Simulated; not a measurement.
# Ni: varying the input

The task: vary one input for Ni at random, run each variation, and where one fails, undo its changes one group at a time.

Computed with an electronic-structure code (DFT PBE, scalar-relativistic, plane waves, PAW for the reference; the trials change it, as their inputs show, unless a step's input says otherwise).

### 1 The starting structure

It takes space group Fm-3m (No. 225, cubic). The conventional cell has a = 3.536 Å, b = 3.536 Å, c = 3.536 Å, α = 90.00°, β = 90.00°, γ = 90.00°. Ni (site symmetry m-3m) has 12 Ni at 2.50 Å as nearest neighbours.

As a file:

```cif
data_structure
_symmetry_space_group_name_H-M 'P 1'
_symmetry_Int_Tables_number 1
_cell_length_a 2.5003
_cell_length_b 2.5003
_cell_length_c 2.5003
_cell_angle_alpha 60.000
_cell_angle_beta 60.000
_cell_angle_gamma 60.000
_cell_volume 11.05
loop_
_atom_site_label
_atom_site_type_symbol
_atom_site_fract_x
_atom_site_fract_y
_atom_site_fract_z
_atom_site_occupancy
Ni1 Ni 0.00000 0.00000 0.00000 1
```

Source of the structure: the Crystallography Open Database. It is taken as it stands there.

### 2 The reference input

The input, input.yaml:

```yaml
crystal:
  lattice:
    - [0.0, 1.76795, 1.76795]
    - [1.76795, 0.0, 1.76795]
    - [1.76795, 1.76795, 0.0]
  atoms:
    - { symbol: Ni, position: [0.0, 0.0, 0.0], spin: 2.0 }
basis:
  ecutwfc: 420
kpoints:
  mp_grid: { grid: [8, 8, 8] }
hamiltonian:
  xc: pbe
scf:
  occupations: { method: gaussian, width: 0.1 }
  lower_state_search: "off"
output:
  forces: true
  stress: true
  eigenvalues: true
  populations: true
magnetization:
  spin_polarized: true
```

Its results, from an earlier run: -5839.7200 eV/atom at zero smearing, pressure -2.62 GPa, largest force 0.000 eV/Å, no gap on the mesh, site moments Ni +0.74 μB, in 9 SCF cycles and 2.1 s.

Settings here are deliberately varied, not converged. Energies are extrapolated to zero smearing. Many trials also carry a cap on SCF cycles, which stays when other changes are undone.

### 3 Trial 1

The input, input.yaml:

```yaml
crystal:
  lattice:
    - [0.0, 1.76795, 1.76795]
    - [1.76795, 0.0, 1.76795]
    - [1.76795, 1.76795, 0.0]
  atoms:
    - { symbol: Ni, position: [0.0, 0.0, 0.0], spin: 0.81 }
basis:
  ecutwfc: 420
kpoints:
  mp_grid: { grid: [1, 4, 1], shift: [0.5, 0.5, 0.5] }
  band_path: { path: [[0, 0, 0], [0.5, 0, 0], [0.5, 0.5, 0.5]], npoints: 4 }
hamiltonian:
  xc: pbe
scf:
  occupations: { method: cold, width: "0.005 Ry" }
  lower_state_search: "off"
  n_extra_bands: 20
output:
  forces: true
  stress: false
  eigenvalues: true
  populations: true
magnetization:
  spin_polarized: true
```

The run is started by

```
$ dft run input.yaml --threads 1 --pin off --max-ram 1331MiB --backend cpu --events-out ev --progress --plain --runs-dir out
```

Log, cut to the lines that bear on the results:

```text
Warning: crystal.symmetry: narrowed to the stabiliser of the k-point mesh — unitary ops 48 → 4; excluded 44 operations that carry a point of the 1×4×1 mesh (shift [0.5, 0.5, 0.5]) off the mesh (the run samples exactly the mesh kpoints.mp_grid names, as under crystal.symmetry.detect: [...]
Warning: RAYON_NUM_THREADS=1 ignored (pool sized by the plan → 1); use --threads N
scf.n_extra_bands = 20 over 9 filled bands (N_el = 18.0): the run solves 29 bands
[...]
Pseudopotentials: kind: paw
Pseudopotential: Ni, paw, valence charge 18, recommended cutoff 420 eV (normal), Ni.paw
Functional definition: PBE
[...]
Crystal: 1 atoms, lattice volume = 11.052 Å³
Basis set: ecut = 420 eV, 181 PW (Γ), exchange–correlation on 36×36×36 points (8 copies of the dense FFT grid, shifted against one another)
Bands: 29, of which v1, the nominal top of the filled ones, is band 9 counted from 1 (8 counted from 0)
Symmetry: 4 space group operations
k-points: 2 of 4
[...]
Starting moments: Σ|m| = 0.81 μB on 1 of 1 site
[...]
SCF iter   1: F=—  HF=-5836.781270 eV  |F-HF|=—  |Δ(HF+E_count)|=         —  Δρ=1.88e-1 (↑8.56e-2 ↓1.88e-1)  dr2=2.12e0  dr2_m=9.62e-1  M=0.000 μB ∫|m|=0.174 μB  β_m=0.30  ethr=3.10e-3  ⟨swp⟩=5.0  Hψ=444  notcnv=0  defer=42
[...]
spin-set hold released at iteration 10 (site moments contracting): the magnetisation degrees of freedom join the quasi-Newton model from the next iteration; the mixer history was flushed
[...]
SCF iter  22: F=-5836.322160 eV  HF=-5836.322160 eV  |F-HF|=1.69e-10  |Δ(HF+E_count)|=   2.41e-8  S|Δr|=    0.00e0  Δρ=6.63e-6 (↑2.33e-6 ↓6.63e-6)  dr2=9.15e-10  dr2_m=1.58e-9  M=1.033 μB ∫|m|=1.077 μB  ethr=4.64e-10  ⟨swp⟩=3.0  Hψ=205  notcnv=0
[...]
NSCF: frozen V_eff on 9 k-points
this state was not tested for a lower state beside it, because cold or Methfessel-Paxton smearing, or corrected tetrahedra, fill the levels in a way that the test cannot read (fill_not_monotonic; see scf.lower_state_search)
SCF converged after 22 iterations
Magnetization: 1.0328 μB (9.5164 up, 8.4836 down)
Absolute magnetization: 1.0763 μB (∫|ρ↑−ρ↓|, with the PAW one-centre terms)
Spin contamination: 0.0089 ħ² per cell (⟨S²⟩ above its minimum at these occupations)
Per-site moments (μB) at R_I (Å): [(0.9576130856042122, 1.0313567828839743)]
Free energy (F): -5836.322160 eV
[...]
E sigma→0 (E₀):  -5836.322731 eV
Entropy (-TS):   0.001713 eV (1.713 meV/atom)
Fermi energy:    18.631221 eV
Step filling:    the computed levels leave a gap of 0.1125 eV = 1.7 smearing widths at the electron count; against every level under it full and every level over it empty, smearing changes F+E_penalty+E_count by +2.566 meV and its σ→0 estimate by +1.995 meV
[...]
--- Forces (eV/Å), atoms counted from 1 ---
  atom   1  Ni     0.00000000     0.00000000     0.00000000
[...]
--- Band table (eV) ---
[...]
--- Löwdin populations: 1 site ---
  site symbol       q [e]    m [muB]
     0     Ni     17.3305     0.8452
  spilling = 0.037192 (of n_electrons = 18.000000)
```

Wall time 1.4 s (1 thread of an x86-64 CPU, shared host); peak memory 0.29 GiB.

It warns that the state wasn't tested for a lower one; that the mesh lowers the symmetry.

### 4 Trial 2

input.yaml: that of step 2 with these lines changed.

```diff
@@ -6,3 +6,3 @@
   atoms:
-    - { symbol: Ni, position: [0.0, 0.0, 0.0], spin: 2.0 }
+    - { symbol: Ni, position: [0.0, 0.0, 0.0], spin: 0.81 }
 basis:
@@ -10,3 +10,3 @@
 kpoints:
-  mp_grid: { grid: [8, 8, 8] }
+  mp_grid: { grid: [2, 2, 2], shift: [0.5, 0.5, 0] }
 hamiltonian:
```

The run is started by

```
$ dft run input.yaml --threads 1 --pin off --max-ram 1331MiB --backend cpu --events-out ev --progress --plain --runs-dir out
```

Log, cut to the lines that bear on the results:

```text
Warning: crystal.symmetry: narrowed to the stabiliser of the k-point mesh — unitary ops 48 → 16; excluded 32 operations that carry a point of the 2×2×2 mesh (shift [0.5, 0.5, 0]) off the mesh (the run samples exactly the mesh kpoints.mp_grid names, as under crystal.symmetry.detect: false, [...]
Warning: RAYON_NUM_THREADS=1 ignored (pool sized by the plan → 1); use --threads N
[...]
Pseudopotentials: kind: paw
Pseudopotential: Ni, paw, valence charge 18, recommended cutoff 420 eV (normal), Ni.paw
Functional definition: PBE
[...]
Crystal: 1 atoms, lattice volume = 11.052 Å³
Basis set: ecut = 420 eV, 181 PW (Γ), exchange–correlation on 36×36×36 points (8 copies of the dense FFT grid, shifted against one another)
Bands: 14, of which v1, the nominal top of the filled ones, is band 9 counted from 1 (8 counted from 0)
Symmetry: 16 space group operations
k-points: 3 of 8
[...]
Starting moments: Σ|m| = 0.81 μB on 1 of 1 site
[...]
SCF converged after 18 iterations
Magnetization: 0.5000 μB (9.2500 up, 8.7500 down)
Absolute magnetization: 0.5749 μB (∫|ρ↑−ρ↓|, with the PAW one-centre terms)
Spin contamination: 0.0044 ħ² per cell (⟨S²⟩ above its minimum at these occupations)
Per-site moments (μB) at R_I (Å): [(0.5314806438594523, 1.0313567828839743)]
Free energy (F): -5840.274772 eV
[...]
E sigma→0 (E₀):  -5840.266131 eV
Entropy (-TS):   -0.017283 eV (-17.283 meV/atom)
Fermi energy:    17.119131 eV
[...]
--- Forces (eV/Å), atoms counted from 1 ---
  atom   1  Ni     0.00000000    -0.00000000     0.00000000
[...]
--- Stress (GPa, compression-positive) ---
      -18.433304       0.000000       0.000000
        0.000000     -18.433304       0.000000
        0.000000       0.000000      -3.121504
  P = ⅓ Tr σ = -13.3294 GPa (-133.294 kbar)
--- Band table (eV; the first three rows and the last of 6) ---
  k-point 0 ↑: bands = ["-85.9469", "-46.5060", "-46.5060", "-45.8295", "11.6654", "14.0342", "16.0092", "16.4060", "16.4060", "16.5057", "36.7580", "36.7580", "37.5831", "38.1072"]
[...]
--- Löwdin populations: 1 site ---
  site symbol       q [e]    m [muB]
     0     Ni     17.8524     0.5148
  spilling = 0.008200 (of n_electrons = 18.000000)
```

Run time: 0.78 s. Hardware: 1 thread of an x86-64 CPU, shared host; peak memory 0.3 GiB.

The run converges in 18 SCF iterations on 3 irreducible k-points: energy 546 meV per atom below the reference, pressure -13.33 GPa, no gap on the mesh, cell moment 0.50 μB. It warns that the mesh lowers the symmetry.

### 5 Trial 3

The input, input.yaml:

```yaml
crystal:
  lattice:
    - [0.0, 1.76795, 1.76795]
    - [1.76795, 0.0, 1.76795]
    - [1.76795, 1.76795, 0.0]
  atoms:
    - { symbol: Ni, position: [0.0, 0.0, 0.0], spin: 0.81 }
  symmetry: { detect: false }
basis:
  ecutwfc: 230
  ecutrho_ratio: 6
kpoints:
  mp_grid: { kspacing: 0.95 }
hamiltonian:
  xc: pbe
  dispersion: true
scf:
  occupations: { method: gaussian, width: 0.1 }
  lower_state_search: "off"
  algorithm: fast
  max_iter: 30
  convergence: { dr2_threshold: "1e-6 eV" }
output:
  forces: true
  stress: true
  eigenvalues: true
  populations: true
magnetization:
  spin_polarized: true
```

The run is started by

```
$ dft run input.yaml --threads 1 --pin off --max-ram 1331MiB --backend cpu --events-out ev --progress --plain --runs-dir out
```

Log:

```text
Error: YAML parse error: error: line 16 column 15: hamiltonian.dispersion: expected `none`, `rvv10`, `d3bj`, `d3bjatm`, `d4` or a map `{method: …, s8: …, a1: …, a2_bohr: …}` (numbers without units, a2 in bohr) or `{method: …, functional: …}`, got a boolean
  --> <input>:16:15
   |
14 | hamiltonian:
15 |   xc: pbe
16 |   dispersion: true
   |               ^ hamiltonian.dispersion: expected `none`, `rvv10`, `d3bj`, `d3bjatm`, `d4` or a map `{method: …, s8: …, a1: …, a2_bohr: …}` (numbers without units, a2 in bohr) or `{method: …, functional: …}`, got a boolean
17 | scf:
18 |   occupations: { method: gaussian, width: 0.1 }
   |
```

It took 0.02 s on 1 thread, shared host; peak memory 0.07 GiB.

The program refuses the input.

### 6 Trial 3, with the dispersion correction set back

input.yaml: that of step 5 with these lines changed.

```diff
@@ -15,3 +15,2 @@
   xc: pbe
-  dispersion: true
 scf:
```

The run is started by

```
$ dft run input.yaml --threads 1 --pin off --max-ram 1331MiB --backend cpu --events-out ev --progress --plain --runs-dir out
```

Log:

```text
Error: YAML parse error: error: line 19 column 14: unknown variant `fast`, expected one of auto, density_mixing, direct_min
  --> <input>:19:14
   |
17 |   occupations: { method: gaussian, width: 0.1 }
18 |   lower_state_search: "off"
19 |   algorithm: fast
   |              ^ unknown variant `fast`, expected one of auto, density_mixing, direct_min
20 |   max_iter: 30
21 |   convergence: { dr2_threshold: "1e-6 eV" }
   |
```

Run time: 0.03 s. Hardware: 1 thread, shared host; peak memory 0.07 GiB.

The program refuses the input.

### 7 Trial 3, with the solver set back

input.yaml: that of step 6 with these lines changed.

```diff
@@ -18,3 +18,2 @@
   lower_state_search: "off"
-  algorithm: fast
   max_iter: 30
```

The run is started by

```
$ dft run input.yaml --threads 1 --pin off --max-ram 1331MiB --backend cpu --events-out ev --progress --plain --runs-dir out
```

Log, cut to the lines that bear on the results:

```text
Warning: basis.ecutwfc = 230 eV is below the records' recommended 420 eV, and the density's cutoff is lower with it unless basis.ecutrho_ratio is high enough to keep the records' density cutoff: compare with a run at a higher cutoff
Warning: basis.ecutrho_ratio = 6 (ecutrho = 1380 eV) is below the records' recommended 1680 eV
Warning: scf.convergence.dr2_threshold = 1e-6 eV is looser than this run's default, which is 1e-7 eV or tighter. The error in the forces grows as the threshold's square root, so leave the key out unless less accurate forces are enough
Warning: output.stress: scf.convergence.dr2_threshold = 1e-6 eV is looser than the 1e-10 eV advised for a printed stress (1e-10 eV for each atom of the cell: 1). What an SCF threshold leaves in a stress goes as its square root, and in the free energy as the threshold itself, and one [...]
Warning: RAYON_NUM_THREADS=1 ignored (pool sized by the plan → 1); use --threads N
[...]
Pseudopotentials: kind: paw
Pseudopotential: Ni, paw, valence charge 18, recommended cutoff 420 eV (normal), Ni.paw
Functional definition: PBE
[...]
Crystal: 1 atoms, lattice volume = 11.052 Å³
Basis set: ecut = 230 eV, 89 PW (Γ), exchange–correlation on 32×32×32 points (8 copies of the dense FFT grid, shifted against one another)
[...]
SCF iter  16: F=-5834.387325 eV  HF=-5834.387325 eV  |F-HF|=4.64e-11  |Δ(HF+E_count)|=   5.10e-8  Δρ=2.41e-6 (↑6.47e-7 ↓2.41e-6)  dr2=2.21e-10  dr2_m=2.34e-10  M=0.470 μB ∫|m|=0.631 μB  ethr=1.51e-9  ⟨swp⟩=1.7  Hψ=2576  notcnv=0
[...]
SCF converged after 16 iterations
Magnetization: 0.4699 μB (9.2349 up, 8.7651 down)
Absolute magnetization: 0.6317 μB (∫|ρ↑−ρ↓|, with the PAW one-centre terms)
Spin contamination: 0.0391 ħ² per cell (⟨S²⟩ above its minimum at these occupations)
Per-site moments (μB) at R_I (Å): [(0.5311961102861573, 1.0313567828839743)]
Free energy (F): -5834.387325 eV
[...]
E sigma→0 (E₀):  -5834.379719 eV
Entropy (-TS):   -0.015213 eV (-15.213 meV/atom)
Fermi energy:    17.384863 eV
[...]
--- Forces (eV/Å), atoms counted from 1 ---
  atom   1  Ni     0.00000014     0.00000005    -0.00000002
[...]
--- Stress (GPa, compression-positive) ---
        8.886226       0.000006      -0.000002
        0.000006       8.886220       0.000002
       -0.000002       0.000002       8.886222
  P = ⅓ Tr σ = 8.8862 GPa (88.862 kbar)
--- Band table (eV; the first three rows and the last of 72) ---
  k-point 0 ↑: bands = ["-86.7629", "-46.6723", "-46.6723", "-46.6723", "8.8476", "15.1907", "15.1907", "15.1907", "16.5118", "16.5118", "41.2545", "45.5789", "45.5789", "45.5789"]
[...]
--- Löwdin populations: 1 site ---
  site symbol       q [e]    m [muB]
     0     Ni     17.8617     0.5166
  spilling = 0.007684 (of n_electrons = 18.000000)
```

Wall time 2.5 s (1 thread of an x86-64 CPU, shared host); peak memory 0.3 GiB.

The run converges in 16 SCF iterations on 36 irreducible k-points: energy 5.34 eV per atom above the reference, pressure 8.89 GPa, no gap on the mesh, cell moment 0.47 μB. It warns that the cutoff lies under the recommended one; that the SCF threshold is loose for the forces; that the typed SCF threshold is loose for the stress.

### 8 Trial 4

input.yaml: that of step 2 with these lines changed.

```diff
@@ -6,3 +6,3 @@
   atoms:
-    - { symbol: Ni, position: [0.0, 0.0, 0.0], spin: 2.0 }
+    - { symbol: Ni, position: [0.0, 0.0, 0.0], spin: 0.81 }
 basis:
@@ -14,3 +14,3 @@
 scf:
-  occupations: { method: gaussian, width: 0.1 }
+  occupations: { method: gaussian, width: "0.02 Ry" }
   lower_state_search: "off"
```

The run is started by

```
$ dft run input.yaml --threads 1 --pin off --max-ram 1331MiB --backend cpu --events-out ev --progress --plain --runs-dir out
```

Log, cut to the lines that bear on the results:

```text
Warning: RAYON_NUM_THREADS=1 ignored (pool sized by the plan → 1); use --threads N
[...]
Pseudopotentials: kind: paw
Pseudopotential: Ni, paw, valence charge 18, recommended cutoff 420 eV (normal), Ni.paw
Functional definition: PBE
[...]
Crystal: 1 atoms, lattice volume = 11.052 Å³
Basis set: ecut = 420 eV, 181 PW (Γ), exchange–correlation on 36×36×36 points (8 copies of the dense FFT grid, shifted against one another)
Bands: 14, of which v1, the nominal top of the filled ones, is band 9 counted from 1 (8 counted from 0)
Symmetry: 48 space group operations
Space group: Fm-3m (ITA 225), of the structure as read, at distance tolerance 2.2e-5 Å
Magnetic group: BNS 225.116 (UNI 1618), of the structure as read, at distance tolerance 2.2e-5 Å
k-points: 29 of 512
[...]
Starting moments: Σ|m| = 0.81 μB on 1 of 1 site
[...]
Absolute magnetization: 0.7851 μB (∫|ρ↑−ρ↓|, with the PAW one-centre terms)
Spin contamination: 0.0075 ħ² per cell (⟨S²⟩ above its minimum at these occupations)
Per-site moments (μB) at R_I (Å): [(0.7342086098651681, 1.0313567828839743)]
Free energy (F): -5839.753240 eV
[...]
E sigma→0 (E₀):  -5839.722663 eV
Entropy (-TS):   -0.061154 eV (-61.154 meV/atom)
Fermi energy:    17.816665 eV
[...]
--- Forces (eV/Å), atoms counted from 1 ---
  atom   1  Ni    -0.00000000     0.00000000    -0.00000000
[...]
--- Stress (GPa, compression-positive) ---
       -2.150924       0.000000       0.000000
        0.000000      -2.150924      -0.000000
        0.000000       0.000000      -2.150924
  P = ⅓ Tr σ = -2.1509 GPa (-21.509 kbar)
--- Band table (eV; the first three rows and the last of 58) ---
  k-point 0 ↑: bands = ["-85.8795", "-46.1420", "-46.1420", "-46.1420", "8.8054", "15.3616", "15.3616", "15.3616", "16.5103", "16.5103", "41.1887", "45.0313", "45.0313", "45.0313"]
[...]
--- Löwdin populations: 1 site ---
  site symbol       q [e]    m [muB]
     0     Ni     17.7745     0.7278
  spilling = 0.012526 (of n_electrons = 18.000000)
```

It took 1.6 s on 1 thread of an x86-64 CPU, shared host; peak memory 0.3 GiB.

The run converges in 12 SCF iterations on 29 irreducible k-points: energy 2.67 meV per atom below the reference, pressure -2.15 GPa, no gap on the mesh, cell moment 0.70 μB.

### 9 The trials side by side

| trial | keys drawn | first outcome | set back | last run, energy against the reference (per atom) | its CPU time |
| --- | --- | --- | --- | --- | --- |
| 1 | the band count, the k-points, the occupations, the outputs asked, the task | converged | none | 3.40 eV | 1.4 s |
| 2 | the k-points | converged | none | -546 meV | 0.76 s |
| 3 | the dispersion correction, the wavefunction cutoff, the SCF limits, the k-points, the density cutoff, the solver, the symmetry keys | refused | the dispersion correction, the solver | 5.34 eV | 2.5 s |
| 4 | the occupations | converged | none | -2.67 meV | 1.6 s |

Of the 4 drawn inputs in this table 3 converged at once. Energies (at zero smearing) are compared only where functional, U, dispersion, potentials, charge, fields and number of atoms are the reference's. These settings were drawn at random to show what each does; none of the numbers is a converged property of the crystal.
